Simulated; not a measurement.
**AlGaH (quartet): correlated methods under varied settings at distance Ga2–H3 = 2.884 Å**

What do other methods and options give for AlGaH (quartet) at this geometry, and how long do they take?

Computed with an electronic-structure code, Gaussian basis. Level: the settings change from run to run.

23 further runs of the same task are left out: 2 for a known fault of the program, 17 that didn't finish, 4 set aside as unsound or not needed.

**1. The geometry**

The geometry derives from a PBE0/def2-TZVP stationary point (not a proven minimum). One bond is set to the value named and the two fragments are kept rigid. No spin-orbit coupling is included. The filled d shell of Ga may be among the frozen orbitals whatever the setting's name suggests; the logs give the count.

3 atoms, charge 0, spin multiplicity 4.

Atoms are counted from 1 here; the program's logs count them from 0.

Bond lengths: Al1–Ga2 2.308 Å.

**2. CASSCF(5,6)/STO-3G**

Contents of in.yaml:

```yaml
crystal:
  periodic: [false, false, false]
  atoms:
    - {symbol: Al, position_ang: [0.000000, 0.000000, -2.500267]}
    - {symbol: Ga, position_ang: [0.000000, 0.000000, -0.191867]}
    - {symbol: H, position_ang: [0.000000, 0.000000, 2.692133]}
basis:
  gaussian: {orbitals: STO-3G}
magnetization: {spin_polarized: false, initial_magnetization: 3}
correlation: {active_space: {window: {electrons: 5, orbitals: 6}}}
accuracy: high
output: {forces: true}
```

Run with:

```console
dft run in.yaml --threads 1 --pin off --events-out ev --progress --plain --max-ram 2393MiB
```

Standard output, cut to the lines that bear on the results:

```text
Functional definition: HF
  name "HF"
  cite "Fock, Z. Phys. 61, 126 (1930) doi:10.1007/BF01340294"
  parent pbe
[...]
390 factors; integrals over basis functions are off by at most 1.1e-8 eV
[...]
mean field -58242.62556553 eV, -2140.3770112637 hartree, gradient 2.1e-8 eV, S^2 3.750000; 32 other end points of the search recorded, 0 dependent functions left out
reference -58242.62556553 eV, -2140.3770112637 hartree; 24, 21 occupied and 4, 7 virtual orbitals, 390 factors
state -58244.99144036 eV, -2140.4639555600 hartree
[...]
Total energy: -58244.99144036 eV, -2140.4639555600 hartree
Atom 0 at     0.000000     0.000000    -2.500267 Å, force     0.000000    -0.000000    -2.825212 eV/Å
Atom 1 at     0.000000     0.000000    -0.191867 Å, force    -0.000000     0.000000     3.570558 eV/Å
Atom 2 at     0.000000     0.000000     2.692133 Å, force    -0.000000     0.000000    -0.745347 eV/Å
Dipole moment:     0.000000     0.000000    -0.952165 e Å
```

It took 9.5 s on 1 thread of Arm Neoverse V2, shared host.

From the report: 90 determinants; active occupations 1.38, 1.00, 1.00, 1.00, 0.62, 0.00.

**3. CCSD(T) on ROHF/aug-cc-pVDZ**

Contents of in.yaml:

```yaml
crystal:
  periodic: [false, false, false]
  atoms:
    - {symbol: Al, position_ang: [0.000000, 0.000000, -2.500267]}
    - {symbol: Ga, position_ang: [0.000000, 0.000000, -0.191867]}
    - {symbol: H, position_ang: [0.000000, 0.000000, 2.692133]}
basis:
  gaussian: {orbitals: aug-cc-pVDZ}
magnetization: {spin_polarized: false, initial_magnetization: 3}
correlation: {method: ccsd_t, electrons: outside_noble_gas}
scf: {lower_state_search: off}
```

Same command.

Standard output, cut to the lines that bear on the results:

```text
Functional definition: HF
  name "HF"
  cite "Fock, Z. Phys. 61, 126 (1930) doi:10.1007/BF01340294"
  parent pbe
[...]
766 factors; integrals over basis functions are off by at most 9.0e-4 eV
[...]
mean field -58928.10819179 eV, -2165.5680331420 hartree, gradient 1.6e-6 eV, S^2 3.750000; 0 other end points of the search recorded, 0 dependent functions left out
19 core orbitals not correlated: weight in the atoms' cores, before any rotation towards them, 0.999 or more for the frozen orbitals, at most 0.000 for the correlated occupied ones
reference -58928.10819179 eV, -2165.5680331420 hartree; 5, 2 occupied and 48, 51 virtual orbitals, 766 factors
second order -2.55490719 eV of doubles, -0.05804282 eV of singles
cycle   1  -3.05914625 eV  change   -4.5e-1 eV  update   8.1e-2
[...]
cycle  16  -3.28994229 eV  change   -3.0e-7 eV  update   6.9e-6
perturbative correction -0.20481781 eV, -0.0075269158 hartree
Total energy: -58931.60295190 eV, -2165.6964632070 hartree
Checks for a lower state left out: stability, starts, cluster_reference, orbital_swaps, neighbouring_geometries, increment
```

Wall time 2 s (1 thread of Arm Neoverse V2, shared host).

From the report: correlation -3.4948 eV; T1 0.042; largest double amplitude 0.13.

**4. CCSDT on UHF/6-31G**

Contents of in.yaml:

```yaml
crystal:
  periodic: [false, false, false]
  atoms:
    - {symbol: Al, position_ang: [0.000000, 0.000000, -2.500267]}
    - {symbol: Ga, position_ang: [0.000000, 0.000000, -0.191867]}
    - {symbol: H, position_ang: [0.000000, 0.000000, 2.692133]}
basis:
  gaussian: {orbitals: 6-31G}
magnetization: {spin_polarized: true, initial_magnetization: 3}
hamiltonian: {pseudopotentials: {relativity: none}}
correlation: {method: ccsdt, electrons: valence}
```

The command is unchanged.

Standard output, cut to the lines that bear on the results:

```text
Functional definition: HF
  name "HF"
  cite "Fock, Z. Phys. 61, 126 (1930) doi:10.1007/BF01340294"
  parent pbe
[...]
727 factors; integrals over basis functions are off by at most 1.3e-7 eV
[...]
mean field -58919.58957485 eV, -2165.2549797434 hartree, gradient 1.2e-6 eV, S^2 4.194560; 21 other end points of the search recorded, 0 dependent functions left out
determinant -58919.58957485 eV, -2165.2549797434 hartree, with singles and doubles -58925.79108405 eV, -2165.4828810031 hartree
determinant -58919.11763943 eV, -2165.2376364367 hartree, with singles and doubles -58924.79624505 eV, -2165.4463213442 hartree
determinant -58919.02800437 eV, -2165.2343424090 hartree, with singles and doubles -58925.14571256 eV, -2165.4591640384 hartree
determinant -58917.41811022 eV, -2165.1751798902 hartree, with singles and doubles -58923.36328791 eV, -2165.3936611405 hartree
[...]
determinant -58916.93214361 eV, -2165.1573209467 hartree, with singles and doubles -58922.72682974 eV, -2165.3702717343 hartree
determinant -58916.56840945 eV, -2165.1439539629 hartree, with singles and doubles -58923.74476948 eV, -2165.4076803297 hartree
determinant -58916.51864025 eV, -2165.1421249785 hartree, with singles and doubles -58922.87321675 eV, -2165.3756513577 hartree
determinant -58918.20955441 eV, -2165.2042649276 hartree, with singles and doubles -58925.37887383 eV, -2165.4677325570 hartree
14 core orbitals not correlated: weight in the atoms' cores, before any rotation towards them, 1.000 or more for the frozen orbitals, at most 0.000 for the correlated occupied ones
reference -58919.58957485 eV, -2165.2549797434 hartree; 10, 7 occupied and 20, 23 virtual orbitals, 727 factors
second order -5.86892097 eV of doubles, -0.00000000 eV of singles
cycle   1  -5.64356513 eV  change    2.3e-1 eV  update   1.0e-1
[...]
cycle  39  -6.41472893 eV  change   -8.2e-7 eV  update   4.6e-7
Total energy: -58926.00430378 eV, -2165.4907166835 hartree
```

It took 33 s on 1 thread of Arm Neoverse V2, shared host.

From the report: ⟨S²⟩ of the determinant 4.195 (pure quartet: 3.75); correlation -6.4147 eV; T1 0.061; largest double amplitude 0.19.

**5. CASSCF(5,5)/STO-3G**

Contents of in.yaml:

```yaml
crystal:
  periodic: [false, false, false]
  atoms:
    - {symbol: Al, position_ang: [0.000000, 0.000000, -2.500267]}
    - {symbol: Ga, position_ang: [0.000000, 0.000000, -0.191867]}
    - {symbol: H, position_ang: [0.000000, 0.000000, 2.692133]}
basis:
  gaussian: {orbitals: STO-3G}
magnetization: {spin_polarized: false, initial_magnetization: 3}
hamiltonian: {pseudopotentials: {relativity: none}}
correlation: {active_space: {window: {electrons: 5, orbitals: 5}}}
scf: {lower_state_search: off}
```

Same command.

Standard output:

```text
Functional definition: HF
  name "HF"
  cite "Fock, Z. Phys. 61, 126 (1930) doi:10.1007/BF01340294"
  parent pbe
  exchange = exact_x
  correlation = 0
these checks for a lower state are left out or cut short: stability, starts, cluster_reference, orbital_swaps, neighbouring_geometries, increment
274 factors; integrals over basis functions are off by at most 1.4e-4 eV
mean field evaluation 1: about -58235.2360 eV, gradient 2.3e1 eV
mean field evaluation 2: about -58235.2482 eV, gradient 2.3e1 eV
mean field evaluation 4: about -58238.5938 eV, gradient 1.8e1 eV
mean field evaluation 8: about -58240.2440 eV, gradient 1.3e1 eV
mean field -58241.72256840 eV, -2140.3438267313 hartree, gradient 8.2e-6 eV, S^2 3.750000; 0 other end points of the search recorded, 0 dependent functions left out
reference -58241.72256840 eV, -2140.3438267313 hartree; 24, 21 occupied and 4, 7 virtual orbitals, 274 factors
state -58244.99047978 eV, -2140.4639202593 hartree
Total energy: -58244.99047978 eV, -2140.4639202593 hartree
Checks for a lower state left out: stability, starts, cluster_reference, orbital_swaps, neighbouring_geometries, increment
```

Run time: 0.27 s. Hardware: 1 thread of Arm Neoverse V2, shared host.

From the report: 25 determinants; active occupations 1.38, 1.00, 1.00, 1.00, 0.62.

**6. BCCD on ROHF/6-31G**

Contents of in.yaml:

```yaml
crystal:
  periodic: [false, false, false]
  atoms:
    - {symbol: Al, position_ang: [0.000000, 0.000000, -2.500267]}
    - {symbol: Ga, position_ang: [0.000000, 0.000000, -0.191867]}
    - {symbol: H, position_ang: [0.000000, 0.000000, 2.692133]}
basis:
  gaussian: {orbitals: 6-31G}
magnetization: {spin_polarized: false, initial_magnetization: 3}
correlation: {method: bccd, electrons: valence, diis_vectors: 1}
accuracy: high
output: {forces: true}
```

Same command.

Standard output, cut to the lines that bear on the results:

```text
Functional definition: HF
  name "HF"
  cite "Fock, Z. Phys. 61, 126 (1930) doi:10.1007/BF01340294"
  parent pbe
[...]
742 factors; integrals over basis functions are off by at most 7.1e-9 eV
[...]
mean field -58919.28815116 eV, -2165.2439026272 hartree, gradient 1.5e-8 eV, S^2 3.750000; 17 other end points of the search recorded, 0 dependent functions left out
[...]
determinant -58919.28815116 eV, -2165.2439026272 hartree, with singles and doubles -58925.80845051 eV, -2165.4835192089 hartree
determinant -58918.95577071 eV, -2165.2316878710 hartree, with singles and doubles -58925.14206506 eV, -2165.4590299953 hartree
determinant -58917.21113591 eV, -2165.1675737248 hartree, with singles and doubles -58923.36881406 eV, -2165.3938642230 hartree
determinant -58916.72928035 eV, -2165.1498658593 hartree, with singles and doubles -58922.78259144 eV, -2165.3723209387 hartree
[...]
determinant -58915.93069903 eV, -2165.1205185370 hartree, with singles and doubles -58922.52463646 eV, -2165.3628412682 hartree
14 core orbitals not correlated: weight in the atoms' cores, before any rotation towards them, 1.000 or more for the frozen orbitals, at most 0.000 for the correlated occupied ones
reference -58919.28815116 eV, -2165.2439026272 hartree; 10, 7 occupied and 20, 23 virtual orbitals, 742 factors
second order -6.33262064 eV of doubles, -0.03811352 eV of singles
cycle   1  -6.50672185 eV  change    1.4e-2 eV  update   1.7e-2
[...]
cycle  96  -6.51367966 eV  change  -1.4e-10 eV  update  8.4e-10
[...]
Total energy: -58925.80183082 eV, -2165.4832759396 hartree
Atom 0 at     0.000000     0.000000    -2.500267 Å, force     0.000000     0.000000    -1.824754 eV/Å
Atom 1 at     0.000000     0.000000    -0.191867 Å, force    -0.000000    -0.000000     2.034049 eV/Å
Atom 2 at     0.000000     0.000000     2.692133 Å, force     0.000000    -0.000000    -0.209295 eV/Å
Dipole moment:    -0.000000     0.000000    -0.027546 e Å
```

It took 24 s on 1 thread of Arm Neoverse V2, shared host.

From the report: correlation -6.5137 eV; largest double amplitude 0.16.

**7. NEVPT2(3,10)/6-31G**

Changes to in.yaml since step 6:

```diff
@@ -9,3 +9,3 @@
 magnetization: {spin_polarized: false, initial_magnetization: 3}
-correlation: {method: bccd, electrons: valence, diis_vectors: 1}
+correlation: {method: sc_nevpt2, electrons: outside_noble_gas, active_space: {window: {electrons: 3, orbitals: 10}}}
 accuracy: high
```

Launched as before.

Standard output, cut to the lines that bear on the results:

```text
Functional definition: HF
  name "HF"
  cite "Fock, Z. Phys. 61, 126 (1930) doi:10.1007/BF01340294"
  parent pbe
[...]
742 factors; integrals over basis functions are off by at most 7.1e-9 eV
[...]
mean field -58919.28815116 eV, -2165.2439026272 hartree, gradient 1.5e-8 eV, S^2 3.750000; 11 other end points of the search recorded, 0 dependent functions left out
reference -58919.28815116 eV, -2165.2439026272 hartree; 24, 21 occupied and 20, 23 virtual orbitals, 742 factors
state -58919.51413808 eV, -2165.2522074935 hartree
state -58919.51413808 eV, -2165.2522074935 hartree; corrected -58920.88784091 eV, -2165.3026901414 hartree
state -58918.56976868 eV, -2165.2175025579 hartree
state -58918.56976868 eV, -2165.2175025579 hartree; corrected -58919.97075982 eV, -2165.2689880329 hartree
state -58919.51413808 eV, -2165.2522074935 hartree; corrected -58920.88784091 eV, -2165.3026901414 hartree
WARN: 2 active orbitals are nearly empty or full. The corrections depend on them more than the energy does, and are more stable in an active space without them
[...]
Total energy: -58920.88784091 eV, -2165.3026901414 hartree
Atom 0 at     0.000000     0.000000    -2.500267 Å, force     0.000000    -0.000000    -1.957550 eV/Å
Atom 1 at     0.000000     0.000000    -0.191867 Å, force    -0.000000     0.000000     1.951269 eV/Å
Atom 2 at     0.000000     0.000000     2.692133 Å, force     0.000000    -0.000000     0.006282 eV/Å
Dipole moment:     0.000000    -0.000000     0.012667 e Å
```

Wall time 56 s (1 thread of Arm Neoverse V2, shared host).

From the report: 64 determinants; active occupations 1.00, 0.97, 0.97, 0.03, 0.03, 0.00, 0.00, 0.00, 0.00, 0.00. The report marks this result as in doubt.

**8. All runs side by side**

Where basis and cores are those of an earlier FCI/6-31G run (-58921.7905 eV), and the state is the same kind, the miss against it is given. † marks a result that the program doubts.

| level | correlated | functions | energy (eV) | from FCI (meV) | time |
| --- | --- | --- | --- | --- | --- |
| CASSCF(5,6)/STO-3G |  | 28 | -58244.9914 |  | 9.5 s |
| CCSD(T) on ROHF/aug-cc-pVDZ | outside noble gas | 72 | -58931.6030 |  | 2 s |
| CCSDT on UHF/6-31G | valence | 44 | -58926.0043 |  | 33 s |
| CASSCF(5,5)/STO-3G |  | 28 | -58244.9905 |  | 0.27 s |
| BCCD on ROHF/6-31G | valence | 44 | -58925.8018 |  | 24 s |
| NEVPT2(3,10)/6-31G † | outside noble gas | 44 | -58920.8878 | 902.7 | 56 s |

**9. Summary of results**

| quantity | value |
| --- | --- |
| runs | 6 |
| quickest | CASSCF(5,5)/STO-3G, 0.27 s |
| slowest | NEVPT2(3,10)/6-31G †, 56 s |

**Reading.** Total energies in different bases, with other cores or another treatment of relativity can't be set against each other. NEVPT2(3,10)/6-31G † took 208 times as long as CASSCF(5,5)/STO-3G; the jobs differ in more than the method.
